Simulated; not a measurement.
# MgO2: an energy map of one atom

Aim: for MgO2, map the energy of atom 2 (O) over a plane.

Method: DFT PBEsol, scalar-relativistic, plane waves, PAW.

### Step 1. The starting structure

Symmetry: R-3m, No. 166, trigonal system. The conventional cell has a = 3.210 Å, b = 3.210 Å, c = 10.482 Å, α = 90.00°, β = 90.00°, γ = 120.00°. Mg (site symmetry -3m) is surrounded by 6 O at 2.11 Å. O (site symmetry 3m) is surrounded by 1 O at 1.49 Å and 3 Mg at 2.11 Å.

Coordinates:

```cif
data_structure
_symmetry_space_group_name_H-M 'R-3m:H'
_symmetry_Int_Tables_number 166
_cell_length_a 3.2095
_cell_length_b 3.2095
_cell_length_c 10.4819
_cell_angle_alpha 90.000
_cell_angle_beta 90.000
_cell_angle_gamma 120.000
_cell_volume 93.51
loop_
_atom_site_label
_atom_site_type_symbol
_atom_site_symmetry_multiplicity
_atom_site_Wyckoff_symbol
_atom_site_fract_x
_atom_site_fract_y
_atom_site_fract_z
_atom_site_occupancy
Mg1 Mg 3 a 0.00000 0.00000 0.00000 1
O1 O 6 c 0.66667 0.33333 0.76212 1
```

It goes back to an entry of the Materials Project, which need not be the stable form.

The cell is taken as given, not relaxed at this level.

### Step 2. The reference cell

The reference gives a free energy of -3033.6422 eV, pressure -4.83 GPa, largest force 0.304 eV/Å and gap on the mesh 2.23 eV. It was computed beforehand with the settings of the runs below.

### Step 3. Setting up an energy map of one atom

Atom 2 (O) is moved by p along (1.000, 0.000, 0.000) and q along (0.000, 0.000, 1.000) (Å), all else fixed; its images in the other cells move with it. Points alike by symmetry are run once.

### Step 4. At p = -0.200, q = -0.200

input.yaml reads:

```yaml
crystal:
  lattice:
    - [1.604761016, 0.9265092046, 3.4939788749]
    - [-1.604761016, 0.9265092046, 3.4939788749]
    - [0.0, -1.8530184092, 3.4939788749]
  atoms:
    - { symbol: Mg, position: [0.0, 0.0, 0.0] }
    - { symbol: O, position: [0.3473909819, 0.472020131, 0.4097055565] }
    - { symbol: O, position: [0.571214, 0.571214, 0.571214] }
basis:
  ecutwfc: 420
kpoints:
  mp_grid: { grid: [12, 12, 12] }
hamiltonian:
  xc: pbesol
scf:
  occupations: { method: gaussian, width: 0.05 }
output:
  forces: true
  stress: true
  eigenvalues: true
```

The run is started by

```sh
dft run input.yaml --threads 1 --pin off --max-ram 2560MiB --backend cpu --events-out ev --progress --plain --runs-dir out
```

Output, cut to the lines that bear on the results:

```text
Warning: RAYON_NUM_THREADS=1 ignored (pool sized by the plan → 1); use --threads N
[...]
Pseudopotentials: kind: paw
Pseudopotential: Mg, paw, valence charge 10, recommended cutoff 420 eV (normal), Mg.paw
Pseudopotential: O, paw, valence charge 6, recommended cutoff 420 eV (normal), O.paw
Functional definition: PBEsol
[...]
Crystal: 3 atoms, lattice volume = 31.170 Å³
Basis set: ecut = 420 eV, 617 PW (Γ), exchange–correlation on 54×54×54 points (8 copies of the dense FFT grid, shifted against one another)
Bands: 15, of which v1, the nominal top of the filled ones, is band 11 counted from 1 (10 counted from 0)
Symmetry: 1 space group operations
Space group: P1 (ITA 1), of the structure as read, at distance tolerance 3.1e-5 Å
k-points: 868 of 1728 (time reversal used)
[...]
SCF iter   1: F=—  HF=-3033.062917 eV  |F-HF|=—  |Δ(HF+E_count)|=         —  Δρ=1.33e-2  dr2=4.08e-2  ethr=1.77e-3  ⟨swp⟩=5.3  Hψ=69497  notcnv=0
[...]
SCF iter   7: F=-3033.049677 eV  HF=-3033.049677 eV  |F-HF|=7.73e-9  |Δ(HF+E_count)|=   5.46e-8  Δρ=6.15e-6  dr2=5.53e-9  ethr=2.89e-10  ⟨swp⟩=2.1  Hψ=47658  notcnv=0
[...]
SCF converged after 7 iterations
Free energy (F): -3033.049677 eV
[...]
E sigma→0 (E₀):  -3033.049677 eV
Fermi energy:    6.035834 eV
[...]
--- Forces (eV/Å), atoms counted from 1 ---
  atom   1  Mg    -1.44943625     0.51994920    -0.96449822
  atom   2  O      1.80740182    -0.56511859     3.63852016
  atom   3  O     -0.35796299     0.04516691    -2.67400857
[...]
--- Stress (GPa, compression-positive) ---
        6.204558      -7.762244       2.002839
       -7.762243       4.914586      -2.394228
        2.002845      -2.394224     -19.378518
  P = ⅓ Tr σ = -2.7531 GPa (-27.531 kbar)
--- Band table (eV; the first three rows and the last of 868) ---
  k-point 0: bands = ["-66.6965", "-33.6663", "-33.6375", "-33.6260", "-13.8802", "-9.0933", "-0.6906", "3.2920", "3.6678", "4.4345", "4.6520", "8.4127", "10.7783", "17.9074", "20.6515"]
[...]
```

It took 41 s on 1 thread of Intel Xeon Platinum 8259CL at 2.50GHz (Skylake/Cascade Lake), shared host; peak memory 0.73 GiB.

### Step 5. At p = -0.200, q = 0.000

input.yaml: that of step 4 with these lines changed.

```diff
@@ -7,3 +7,3 @@
     - { symbol: Mg, position: [0.0, 0.0, 0.0] }
-    - { symbol: O, position: [0.3473909819, 0.472020131, 0.4097055565] }
+    - { symbol: O, position: [0.3664714254, 0.4911005746, 0.428786] }
     - { symbol: O, position: [0.571214, 0.571214, 0.571214] }
@@ -21 +21,5 @@
   eigenvalues: true
+  write_density: true
+  write_potential: true
+  elf: true
+  volumetric_format: npy
```

The run is started by

```sh
dft run input.yaml --threads 1 --pin off --max-ram 2560MiB --backend cpu --events-out ev --progress --plain --runs-dir out
```

Output, cut to the lines that bear on the results:

```text
[...]
SCF converged after 6 iterations
Free energy (F): -3033.543623 eV
[...]
E sigma→0 (E₀):  -3033.543623 eV
Fermi energy:    7.359245 eV
[...]
--- Forces (eV/Å), atoms counted from 1 ---
  atom   1  Mg    -0.77180381     0.28017735    -0.25591411
  atom   2  O      1.03220688    -0.32003382     0.80303814
  atom   3  O     -0.26039530     0.03985728    -0.54715988
[...]
--- Stress (GPa, compression-positive) ---
       -2.009781      -3.707245       1.957950
       -3.707245      -2.679818      -1.514397
        1.957956      -1.514397      -8.685757
  P = ⅓ Tr σ = -4.4585 GPa (-44.585 kbar)
--- Band table (eV; the first three rows and the last of 868) ---
  k-point 0: bands = ["-66.8218", "-33.7818", "-33.7591", "-33.7535", "-14.8422", "-8.2567", "-1.3794", "2.9037", "3.1299", "5.3808", "5.4767", "10.7306", "10.9478", "18.0853", "20.1322"]
[...]
```

Wall time 46 s (1 thread of Intel Xeon Platinum 8259CL at 2.50GHz (Skylake/Cascade Lake), shared host); peak memory 0.72 GiB.

Density in a lattice plane of the grid's cell (edges 3.95 and 3.95 Å, at 0.000 of the third edge), which holds Mg.

Ten even steps from '0' (0.03 e/Å³) to '9' (31.41 e/Å³):
```
786310000000000000000014
344310000000000000000001
012110000000000000000000
000000000000000000000000
000000000000000000000000
000000000000000000000000
000000000000000000000000
000000000000000000000000
000000000000000000000000
000000000000000000000000
000000000000000000000000
000000000000000000000000
000000000000000000000000
000000000000000000000000
000000000000000000000000
000000000000000000000000
000000000000000000001121
310000000000000000001344
741000000000000000001368
974100000000000000000147
```
Columns run along the first of these edges and rows up along the second, over one cell in 24 and 20 even steps from the bottom left corner. Atoms in the plane (fractional): Mg at (0.00, 0.00).

ELF in the same plane.

Ten even steps from ' ' (0.01) to '@' (0.46):
```
++++**%%%%==                            ::**%%##
%%####%%%%**::                            ::++@@
%%@@@@@@%%##--                              ..==
..==**####++::      ......                      
    ..::::::..      ..::::....                  
                    ..::----::..                
                  ....::--==--::..              
      ..::::--::::......::------::..            
      ..::==****++--::......::--::::            
        ..--**%%%%**==::......::::::..          
          ::++%%@@@@##++::..............        
          ..::++%%@@@@%%++--......              
......      ..::++%%@@@@%%++::..                
....::::..    ..::==##%%%%**--..                
  ..::::::..      ..--++##**==::    ..::--::..  
..    ..::::..      ..::--==--..    ::++##%%##==
##--..  ..::::..        ....::..    ::##%%@@@@@@
%%%%++::    ....            ..      ..**%%%%####
++##%%++::                            ==%%%%**++
--==##%%++..                          ..**%%##==
```
Columns run along the first of these edges and rows up along the second, over one cell in 24 and 20 even steps from the bottom left corner. Atoms in the plane (fractional): Mg at (0.00, 0.00).

Both are smooth fields of the valence electrons: close to the nuclei they are not physical.

The highest ELF values outside the cores: 0.90 in the shell around O, 0.7 Å from O; 0.90 on the O–Mg line, 0.6 Å from O; 0.90 beside O, off the lines to its neighbours, 0.6 Å from O.

### Step 6. p = -0.200, q = 0.200

input.yaml: that of step 5 with these lines changed.

```diff
@@ -7,3 +7,3 @@
     - { symbol: Mg, position: [0.0, 0.0, 0.0] }
-    - { symbol: O, position: [0.3664714254, 0.4911005746, 0.428786] }
+    - { symbol: O, position: [0.385551869, 0.5101810181, 0.4478664435] }
     - { symbol: O, position: [0.571214, 0.571214, 0.571214] }
@@ -21,5 +21 @@
   eigenvalues: true
-  write_density: true
-  write_potential: true
-  elf: true
-  volumetric_format: npy
```

The run is started by

```sh
dft run input.yaml --threads 1 --pin off --max-ram 2560MiB --backend cpu --events-out ev --progress --plain --runs-dir out
```

Output, cut to the lines that bear on the results:

```text
Warning: RAYON_NUM_THREADS=1 ignored (pool sized by the plan → 1); use --threads N
[...]
[... 4 set-up lines as earlier in the session ...]
[...]
Crystal: 3 atoms, lattice volume = 31.170 Å³
Basis set: ecut = 420 eV, 617 PW (Γ), exchange–correlation on 54×54×54 points (8 copies of the dense FFT grid, shifted against one another)
Bands: 15, of which v1, the nominal top of the filled ones, is band 11 counted from 1 (10 counted from 0)
[... 2 set-up lines as earlier in the session ...]
k-points: 868 of 1728 (time reversal used)
[...]
SCF iter   1: F=—  HF=-3033.058039 eV  |F-HF|=—  |Δ(HF+E_count)|=         —  Δρ=1.24e-2  dr2=4.41e-2  ethr=1.77e-3  ⟨swp⟩=5.4  Hψ=70409  notcnv=0
[...]
SCF iter   7: F=-3033.045793 eV  HF=-3033.045793 eV  |F-HF|=5.11e-9  |Δ(HF+E_count)|=   1.56e-7  Δρ=1.33e-5  dr2=3.33e-8  ethr=4.55e-10  ⟨swp⟩=3.6  Hψ=52640  notcnv=0
[...]
SCF converged after 7 iterations
Free energy (F): -3033.045793 eV
[...]
E sigma→0 (E₀):  -3033.045793 eV
Fermi energy:    8.923354 eV
[...]
--- Forces (eV/Å), atoms counted from 1 ---
  atom   1  Mg    -0.33001305     0.12938976     0.47095214
  atom   2  O     -0.47636188    -0.18888108    -7.03075068
  atom   3  O      0.80644812     0.05948555     6.56019583
[...]
--- Stress (GPa, compression-positive) ---
       -6.723591      -1.077690       6.907588
       -1.077690      -7.918505      -0.784894
        6.907585      -0.784898      33.386695
  P = ⅓ Tr σ = 6.2482 GPa (62.482 kbar)
--- Band table (eV; the first three rows and the last of 868) ---
  k-point 0: bands = ["-66.9289", "-33.8874", "-33.8625", "-33.8579", "-16.9834", "-7.0697", "-1.9906", "1.9679", "2.0828", "6.6385", "6.6961", "10.7671", "14.9219", "18.4228", "18.7935"]
[...]
```

It took 38 s on 1 thread of Intel Xeon Platinum 8259CL at 2.50GHz (Skylake/Cascade Lake), shared host; peak memory 0.74 GiB.

### Step 7. p = 0.000, q = -0.200

input.yaml: that of step 6 with these lines changed.

```diff
@@ -7,3 +7,3 @@
     - { symbol: Mg, position: [0.0, 0.0, 0.0] }
-    - { symbol: O, position: [0.385551869, 0.5101810181, 0.4478664435] }
+    - { symbol: O, position: [0.4097055565, 0.4097055565, 0.4097055565] }
     - { symbol: O, position: [0.571214, 0.571214, 0.571214] }
```

The run is started by

```sh
dft run input.yaml --threads 1 --pin off --max-ram 2560MiB --backend cpu --events-out ev --progress --plain --runs-dir out
```

Output, cut to the lines that bear on the results:

```text
[...]
SCF converged after 7 iterations
Free energy (F): -3033.224865 eV
[...]
E sigma→0 (E₀):  -3033.224865 eV
Fermi energy:    6.047441 eV
[...]
--- Forces (eV/Å), atoms counted from 1 ---
  atom   1  Mg     0.00000000     0.00000000    -0.60100297
  atom   2  O     -0.00000000     0.00000000     3.33410865
  atom   3  O      0.00000000    -0.00000000    -2.73290488
[...]
--- Stress (GPa, compression-positive) ---
        3.267462       0.000000       0.000000
        0.000000       3.267462       0.000000
        0.000000       0.000000     -20.043620
  P = ⅓ Tr σ = -4.5029 GPa (-45.029 kbar)
--- Band table (eV; the first three rows and the last of 189) ---
  k-point 0: bands = ["-66.6884", "-33.6614", "-33.6196", "-33.6196", "-13.9012", "-9.0341", "-0.6882", "3.4755", "3.4755", "4.5787", "4.5787", "8.4865", "10.8233", "18.0653", "21.1448"]
[...]
```

Wall time 7.5 s (1 thread of Intel Xeon Platinum 8259CL at 2.50GHz (Skylake/Cascade Lake), shared host); peak memory 0.41 GiB.

### Step 8. Point p = 0.000, q = 0.200

input.yaml: that of step 7 with these lines changed.

```diff
@@ -7,3 +7,3 @@
     - { symbol: Mg, position: [0.0, 0.0, 0.0] }
-    - { symbol: O, position: [0.4097055565, 0.4097055565, 0.4097055565] }
+    - { symbol: O, position: [0.4478664435, 0.4478664435, 0.4478664435] }
     - { symbol: O, position: [0.571214, 0.571214, 0.571214] }
@@ -21 +21,5 @@
   eigenvalues: true
+  write_density: true
+  write_potential: true
+  elf: true
+  volumetric_format: npy
```

The run is started by

```sh
dft run input.yaml --threads 1 --pin off --max-ram 2560MiB --backend cpu --events-out ev --progress --plain --runs-dir out
```

Output:

```text
[... 32 lines left out ...]
SCF 1 converged in 7 iterations: F = -3032.987331 eV  dr2 = 1.18e-8
SCF converged after 7 iterations
Free energy (F): -3032.987331 eV
Harris-Foulkes:  -3032.987331 eV  (|F-HF|=3.51e-9)
Internal energy: -3032.987331 eV  (E = F + TS)
E sigma→0 (E₀):  -3032.987331 eV
Fermi energy:    8.934231 eV
--- Per-component energies (eV) ---
  E_band       = -357.564226
  E_kinetic    = 430.578778
  E_local      = -2174.609204  (includes V_loc(G=0)·N_el)
  E_nonlocal   = 193.793840
  E_hartree    = 758.024377
  E_xc         = -174.745217
  E_vxc        = -224.655416  (∫ρ·V_xc dr)
  E_paw        = -586.515859  (= ΣΔE_a)
  E_vpaw       = -98.725181  (= ΣTr[D̂ρ^β])
  E_aug_tail   = 0.004951  (compensation charges beyond the density's cutoff)
  E_ewald      = -1479.648435
  E_core_change = 0.129438  (= ΣΔE_core)
  E_smearing   = -0.000000  (= −TS)
  E_closure    = 0.000000  (closes the sum)
  Σ components = -3032.987331   (vs F -3032.987331, Δ=0.00e0)
--- Forces (eV/Å), atoms counted from 1 ---
  atom   1  Mg     0.00000000    -0.00000000     0.65106480
  atom   2  O     -0.00000000    -0.00000000    -8.25151316
  atom   3  O      0.00000000     0.00000000     7.60066372
  max |Σ_I F_I| component: 2.15e-4 eV/Å
--- Stress (GPa, compression-positive) ---
       -8.585694       0.000000      -0.000000
        0.000000      -8.585694       0.000000
       -0.000000       0.000000      40.980583
  P = ⅓ Tr σ = 7.9364 GPa (79.364 kbar)
--- Band table (eV; the first three rows and the last of 189) ---
  k-point 0: bands = ["-66.8898", "-33.8491", "-33.8201", "-33.8201", "-17.1999", "-6.9466", "-2.0125", "1.9282", "1.9282", "6.8069", "6.8069", "10.8126", "15.1528", "18.2731", "19.2026"]
  k-point 1: bands = ["-66.8897", "-33.8488", "-33.8222", "-33.8206", "-17.1796", "-6.9629", "-1.9560", "1.7823", "1.9040", "6.7320", "6.7725", "11.0320", "15.1661", "18.0687", "19.5504"]
  k-point 2: bands = ["-66.8893", "-33.8481", "-33.8280", "-33.8218", "-17.1237", "-7.0059", "-1.7978", "1.3976", "1.8400", "6.5521", "6.6828", "11.6150", "15.1298", "17.8751", "18.8715"]
  k-point 188: bands = ["-66.8897", "-33.8535", "-33.8202", "-33.8202", "-16.9935", "-8.4206", "0.6494", "1.6234", "1.6234", "7.4580", "7.4580", "10.7486", "11.0183", "17.1188", "20.2860"]
```

Run time: 11 s. Hardware: 1 thread of Intel Xeon Platinum 8259CL at 2.50GHz (Skylake/Cascade Lake), shared host; peak memory 0.44 GiB.

The maps below are laid out on this run's own conventional cell (a, b, c = 3.210, 3.210, 10.482 Å).

Density in a lattice plane of the grid's cell (edges 3.21 and 10.48 Å, at 0.000 of the third edge), which holds Mg and O.

Ten even steps from '0' (0.02 e/Å³) to '9' (31.41 e/Å³):
```
10000000
00000000
00000000
00000000
00000000
00000000
00000000
00000000
21000001
00000000
11000001
11000001
00000000
00000000
00000000
00000000
00000000
00000000
10000000
92000002
```
Columns run along the first of these edges and rows up along the second, over one cell in 8 and 20 even steps from the bottom left corner. Atoms in the plane (fractional): Mg at (0.00, 0.00), O at (1.00, 0.55), O at (1.00, 0.43).

ELF in the same plane.

Ten even steps from '0' (0.00) to '9' (0.84):
```
43034303
00489840
00133310
00023200
00489840
00122210
22100012
79820289
29940499
86200026
38720278
69930399
56300036
00000000
00378730
00267620
00011100
00378730
42067602
24000004
```
Columns run along the first of these edges and rows up along the second, over one cell in 8 and 20 even steps from the bottom left corner. Atoms in the plane (fractional): Mg at (0.00, 0.00), O at (1.00, 0.55), O at (1.00, 0.43).

Both are smooth fields of the valence electrons: close to the nuclei they are not physical.

Outside the cores ELF peaks at 0.90 in the shell around O, 0.6 Å from O; 0.90 on the O–Mg line, 0.7 Å from O; 0.89 beside O, off the lines to its neighbours, 0.6 Å from O.

### Step 9. Point p = -0.200, q = -0.100

input.yaml: that of step 8 with these lines changed.

```diff
@@ -7,3 +7,3 @@
     - { symbol: Mg, position: [0.0, 0.0, 0.0] }
-    - { symbol: O, position: [0.4478664435, 0.4478664435, 0.4478664435] }
+    - { symbol: O, position: [0.3569312037, 0.4815603528, 0.4192457782] }
     - { symbol: O, position: [0.571214, 0.571214, 0.571214] }
@@ -21,5 +21 @@
   eigenvalues: true
-  write_density: true
-  write_potential: true
-  elf: true
-  volumetric_format: npy
```

The run is started by

```sh
dft run input.yaml --threads 1 --pin off --max-ram 2560MiB --backend cpu --events-out ev --progress --plain --runs-dir out
```

Output, cut to the lines that bear on the results:

```text
Warning: RAYON_NUM_THREADS=1 ignored (pool sized by the plan → 1); use --threads N
[...]
[... 4 set-up lines as earlier in the session ...]
[...]
Crystal: 3 atoms, lattice volume = 31.170 Å³
Basis set: ecut = 420 eV, 617 PW (Γ), exchange–correlation on 54×54×54 points (8 copies of the dense FFT grid, shifted against one another)
Bands: 15, of which v1, the nominal top of the filled ones, is band 11 counted from 1 (10 counted from 0)
[... 2 set-up lines as earlier in the session ...]
k-points: 868 of 1728 (time reversal used)
[...]
SCF iter   1: F=—  HF=-3033.379659 eV  |F-HF|=—  |Δ(HF+E_count)|=         —  Δρ=1.30e-2  dr2=4.36e-2  ethr=1.77e-3  ⟨swp⟩=5.3  Hψ=69465  notcnv=0
[...]
SCF iter   7: F=-3033.366137 eV  HF=-3033.366137 eV  |F-HF|=8.54e-9  |Δ(HF+E_count)|=   1.16e-7  Δρ=5.91e-6  dr2=5.12e-9  ethr=3.72e-10  ⟨swp⟩=2.9  Hψ=45374  notcnv=0
[...]
SCF converged after 7 iterations
Free energy (F): -3033.366137 eV
[...]
E sigma→0 (E₀):  -3033.366137 eV
Fermi energy:    6.625540 eV
[...]
--- Forces (eV/Å), atoms counted from 1 ---
  atom   1  Mg    -1.08091582     0.38829993    -0.62169280
  atom   2  O      1.46071596    -0.42595019     2.59248763
  atom   3  O     -0.37979909     0.03764889    -1.97079875
[...]
--- Stress (GPa, compression-positive) ---
        1.764507      -5.539350       1.698816
       -5.539350       0.876100      -1.941145
        1.698820      -1.941145     -16.621244
  P = ⅓ Tr σ = -4.6602 GPa (-46.602 kbar)
--- Band table (eV; the first three rows and the last of 868) ---
  k-point 0: bands = ["-66.7586", "-33.7227", "-33.6977", "-33.6896", "-14.2514", "-8.7250", "-1.0408", "3.1532", "3.4522", "4.8636", "5.0123", "9.5137", "10.7552", "17.9634", "20.5805"]
[...]
```

Run time: 42 s. Hardware: 1 thread of Intel Xeon Platinum 8259CL at 2.50GHz (Skylake/Cascade Lake), shared host; peak memory 0.74 GiB.

### Step 10. At p = -0.200, q = 0.100

input.yaml: that of step 9 with these lines changed.

```diff
@@ -7,3 +7,3 @@
     - { symbol: Mg, position: [0.0, 0.0, 0.0] }
-    - { symbol: O, position: [0.3569312037, 0.4815603528, 0.4192457782] }
+    - { symbol: O, position: [0.3760116472, 0.5006407963, 0.4383262218] }
     - { symbol: O, position: [0.571214, 0.571214, 0.571214] }
```

The run is started by

```sh
dft run input.yaml --threads 1 --pin off --max-ram 2560MiB --backend cpu --events-out ev --progress --plain --runs-dir out
```

Output, cut to the lines that bear on the results:

```text
[...]
SCF converged after 7 iterations
Free energy (F): -3033.487240 eV
[...]
E sigma→0 (E₀):  -3033.487240 eV
Fermi energy:    8.194332 eV
[...]
--- Forces (eV/Å), atoms counted from 1 ---
  atom   1  Mg    -0.52271454     0.19457680     0.11203834
  atom   2  O      0.43935506    -0.24233246    -2.17899997
  atom   3  O      0.08340823     0.04774631     2.06720260
[...]
--- Stress (GPa, compression-positive) ---
       -4.932748      -2.233124       3.412104
       -2.233123      -5.657376      -1.127389
        3.412102      -1.127392       6.929534
  P = ⅓ Tr σ = -1.2202 GPa (-12.202 kbar)
--- Band table (eV; the first three rows and the last of 868) ---
  k-point 0: bands = ["-66.8813", "-33.8393", "-33.8167", "-33.8124", "-15.7263", "-7.6974", "-1.6986", "2.5215", "2.6871", "5.9726", "6.0374", "10.7440", "12.7522", "18.3019", "19.3020"]
[...]
```

It took 35 s on 1 thread of Intel Xeon Platinum 8259CL at 2.50GHz (Skylake/Cascade Lake), shared host; peak memory 0.73 GiB.

(Part 1 of 2 ends here.)
